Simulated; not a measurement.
# C2H5ClSn: trial inputs and their diagnosis

Aim: try 3 inputs for C2H5ClSn as typed, read how each ends, and find what has to change.

Program: an electronic-structure code, Gaussian basis. Level of theory: the settings change from run to run. These are calculated values, not measurements.

1 further run of the same task is left out (for a known fault of the program).

## Step 1: The geometry

The geometry comes from an earlier relaxation with PBE0-D4 in a triple-zeta def2 set; it is a stationary point, not always the lowest conformer. Sn takes a core potential in def2 sets; no spin-orbit term is included.

SMILES `C[CH2][Sn][Cl]`, 9 atoms, charge 0, spin multiplicity 1.

Atoms are counted from 1 here; the program's logs count them from 0.

Bond lengths: C1–C2 1.524 Å, C1–H5 1.092 Å, C1–H6 1.094 Å, C1–H7 1.095 Å, C2–Sn3 2.191 Å, C2–H8 1.095 Å, C2–H9 1.097 Å, Sn3–Cl4 2.384 Å. Angles: C2–C1–H5 111.2°, C2–C1–H6 111.6°, C2–C1–H7 112.0°, H5–C1–H6 107.6°, H5–C1–H7 107.4°, H6–C1–H7 106.8°, C1–C2–Sn3 114.1°, C1–C2–H8 111.3°, C1–C2–H9 110.4°, Sn3–C2–H8 107.8°, Sn3–C2–H9 105.8°, H8–C2–H9 106.9°, C2–Sn3–Cl4 94.2°.

## Step 2: Try 1

The input, in.yaml:

```yaml
crystal:
  periodic: [false, false, false]
  atoms:
    - {symbol: C, position_ang: [-0.370984, 0.916486, 0.043172]}
    - {symbol: C, position_ang: [0.273314, -0.294399, 0.721337]}
    - {symbol: Sn, position_ang: [1.494877, -1.571768, -0.697014]}
    - {symbol: Cl, position_ang: [-0.265292, -1.832761, -2.255093]}
    - {symbol: H, position_ang: [-1.021416, 0.627751, -0.799047]}
    - {symbol: H, position_ang: [-0.964696, 1.436007, 0.724915]}
    - {symbol: H, position_ang: [0.394020, 1.674714, -0.374071]}
    - {symbol: H, position_ang: [0.913108, -0.049270, 1.577523]}
    - {symbol: H, position_ang: [-0.463746, -1.033905, 1.032143]}
basis:
  gaussian: {orbitals: def2-TZVPD, fitting: {mean_field: def2-universal-jkfit}}
magnetization: {spin_polarized: true, initial_magnetization: 8}
hamiltonian: {xc: {name: B3LYP5}, pseudopotentials: {relativity: scalar}}
```

On the command line:

```console
> dft run in.yaml --threads 4 --pin off --events-out ev --progress --plain --max-ram 10444MiB
```

The program printed:

```text
Functional definition: B3LYP5
  name "B3LYP5"
  cite "Stephens, Devlin, Chabalowski & Frisch, J. Phys. Chem. 98, 11623 (1994) doi:10.1021/j100096a001"
  cite "Becke, Phys. Rev. A 38, 3098 (1988) doi:10.1103/PhysRevA.38.3098"
  cite "Lee, Yang & Parr, Phys. Rev. B 37, 785 (1988) doi:10.1103/PhysRevB.37.785"
  cite "Vosko, Wilk & Nusair, Can. J. Phys. 58, 1200 (1980) doi:10.1139/p80-159"
  parameter a0 = 0.2
  parameter ax = 0.72
  parameter ac = 0.81
  exchange = (1 - a0 - ax)*slater_x + ax*b88_x + a0*exact_x
  correlation = (1 - ac)*vwn5_c + ac*lyp_c
586 factors; integrals over basis functions are off by at most 4.3e-1 eV
mean field evaluation 1: about -20484.8409 eV, gradient 6.8e1 eV
mean field evaluation 2: about -19750.3658 eV, gradient 3.1e2 eV
mean field evaluation 4: about -20500.6017 eV, gradient 4.5e1 eV
mean field evaluation 8: about -20519.3327 eV, gradient 2.8e0 eV
mean field evaluation 16: about -20519.3988 eV, gradient 2.5e-2 eV
mean field evaluation 32: about -20519.3988 eV, gradient 3.9e-4 eV
mean field evaluation 64: about -20518.9419 eV, gradient 3.4e0 eV
mean field -20519.39883997 eV, -754.0739988209 hartree, gradient 9.3e-6 eV, S^2 20.008636; 9 other end points of the search recorded, 0 dependent functions left out
reference -20519.39907374 eV, -754.0740074119 hartree; 32, 24 occupied and 189, 197 virtual orbitals, 586 factors
Total energy: -20519.39907374 eV, -754.0740074119 hartree
Relativity: scalar
```

Wall time 23 s (4 threads of Arm Neoverse V1, shared host); peak memory 0.69 GiB.

What is wrong: The run converged, but a converged run isn't a right one. The spin is set far too high for this molecule. Its coordinates are also moved off the relaxed structure. It asks for 8 unpaired electrons; the ground state has 0. Its energy belongs to an excited spin state, not the ground state. Fix: set initial_magnetization back to that of the ground state.

## Step 3: Try 2

The input, in.yaml:

```yaml
crystal:
  periodic: [false, false, false]
  atoms:
    - {symbol: C, position_ang: [-0.207076, 0.551194, 0.029700]}
    - {symbol: C, position_ang: [0.206646, -0.186359, 0.405920]}
    - {symbol: Sn, position_ang: [1.055670, -1.051639, -0.494069]}
    - {symbol: Cl, position_ang: [-0.166719, -1.299667, -1.346595]}
    - {symbol: H, position_ang: [-0.686685, 0.385076, -0.560921]}
    - {symbol: H, position_ang: [-0.579860, 0.878719, 0.531445]}
    - {symbol: H, position_ang: [0.282602, 0.975118, -0.197437]}
    - {symbol: H, position_ang: [0.556774, -0.021779, 0.916347]}
    - {symbol: H, position_ang: [-0.333324, -0.693401, 0.740601]}
basis:
  gaussian: {orbitals: def2-SVPD, final_grid: {core_spheres: 8, valence_spheres: 7, degree: 23}}
hamiltonian: {xc: {name: wB97X-V}}
accuracy: high
output: {forces: true}
```

The command is unchanged.

The program printed, shortened:

```text
Functional definition: wB97X-V
  name "wB97X-V"
  cite "Mardirossian & Head-Gordon, Phys. Chem. Chem. Phys. 16, 9904 (2014) doi:10.1039/C3CP54374A"
  cite "Becke, J. Chem. Phys. 107, 8554 (1997) doi:10.1063/1.475007"
  cite "Vydrov & Van Voorhis, J. Chem. Phys. 133, 244103 (2010) doi:10.1063/1.3521275"
[...]
      + integral(e_c_pw_opposite_spin*poly(b97_u_opposite, cos0, cos1)) + vv10(b, c)
2692 factors; integrals over basis functions are off by at most 3.9e-9 eV
487 factors; integrals over basis functions are off by at most 1.6e-9 eV
[...]
mean field -20422.95750804 eV, -750.5298452427 hartree, gradient 8.8e-8 eV, S^2 0.000000; 0 other end points of the search recorded, 0 dependent functions left out
[...]
reference -20422.95750788 eV, -750.5298452366 hartree; 28, 28 occupied and 111, 111 virtual orbitals, 2692 factors
Total energy: -20422.95750788 eV, -750.5298452366 hartree
Atom 0 at    -0.207076     0.551194     0.029700 Å, force   -39.077442    35.423978   -32.210825 eV/Å
Atom 1 at     0.206646    -0.186359     0.405920 Å, force     3.067262   -61.149231     7.487236 eV/Å
Atom 2 at     1.055670    -1.051639    -0.494069 Å, force    93.014889   -10.432962    24.374628 eV/Å
Atom 3 at    -0.166719    -1.299667    -1.346595 Å, force   -70.404351   -19.355731   -54.857655 eV/Å
Atom 4 at    -0.686685     0.385076    -0.560921 Å, force   -18.040221    -3.603691   -21.326330 eV/Å
Atom 5 at    -0.579860     0.878719     0.531445 Å, force   -25.159237    23.324229    30.203694 eV/Å
Atom 6 at     0.282602     0.975118    -0.197437 Å, force    34.188981    34.158015   -17.906277 eV/Å
Atom 7 at     0.556774    -0.021779     0.916347 Å, force    36.693498    16.472833    54.179551 eV/Å
Atom 8 at    -0.333324    -0.693401     0.740601 Å, force   -14.283378   -14.837439    10.055977 eV/Å
Dipole moment:    -0.484739     0.277906     0.314847 e Å
```

It took 26 s on 4 threads of Arm Neoverse V1, shared host; peak memory 0.74 GiB.

**Diagnosis.** The run converged, but a converged run isn't a right one. The geometry is squeezed well below its size. The shortest distance is 0.64 Å (C2–H8), against 1.09 Å in the relaxed molecule. Its energy is no property of the relaxed molecule. Cure: use the relaxed coordinates.

## Step 4: Try 3

The input, in.yaml:

```yaml
crystal:
  periodic: [false, false, false]
  atoms:
    - {symbol: C, position_ang: [-0.333087, 0.885135, 0.019067]}
    - {symbol: C, position_ang: [0.334363, -0.362182, 0.764300]}
    - {symbol: Sn, position_ang: [1.534738, -1.406955, -0.687604]}
    - {symbol: Cl, position_ang: [-0.261179, -1.785354, -2.237457]}
    - {symbol: H, position_ang: [-1.105448, 0.585653, -0.837124]}
    - {symbol: H, position_ang: [-0.927041, 1.411236, 0.677120]}
    - {symbol: H, position_ang: [0.297564, 1.647855, -0.427652]}
    - {symbol: H, position_ang: [0.902287, -0.062279, 1.498689]}
    - {symbol: H, position_ang: [-0.597121, -1.079864, 1.101420]}
basis:
  gaussian: {orbitals: def2-mTZVPP, final_grid: {core_spheres: 1, valence_spheres: 1, degree: 3}}
hamiltonian: {xc: {name: PBE}}
accuracy: high
```

Same command.

The program printed, shortened:

```text
Functional definition: PBE
  name "PBE"
  cite "Perdew, Burke & Ernzerhof, Phys. Rev. Lett. 77, 3865 (1996) doi:10.1103/PhysRevLett.77.3865"
  parent pbe
[...]
2769 factors; integrals over basis functions are off by at most 2.3e-8 eV
[...]
mean field -20565.76037050 eV, -755.7777536427 hartree, gradient 2.8e-8 eV, S^2 0.000000; 3 other end points of the search recorded, 0 dependent functions left out
reference -20565.76038809 eV, -755.7777542892 hartree; 28, 28 occupied and 98, 98 virtual orbitals, 2769 factors
Total energy: -20565.76038809 eV, -755.7777542892 hartree
```

It took 7 s on 4 threads of Arm Neoverse V1, shared host; peak memory 0.42 GiB.

Diagnosis: The run converged, but a converged run isn't a right one. The integration grid is far too coarse. Its coordinates are also moved off the relaxed structure. Its energy carries the error of the grid. Cure: drop final_grid and take the default grid.

## Step 5: How the tries ended

```csv
try,level,ended,cause,time
1,B3LYP5/def2-TZVPD,converged,the spin is set far too high for this molecule,23 s
2,wB97X-V/def2-SVPD,converged,the geometry is squeezed well below its size,26 s
3,PBE/def2-mTZVPP,converged,the integration grid is far too coarse,7 s
```

In words: 3 converged. The dangerous case is the input that converges on a wrong geometry, charge, spin, basis or grid: often only a look at the input shows it.
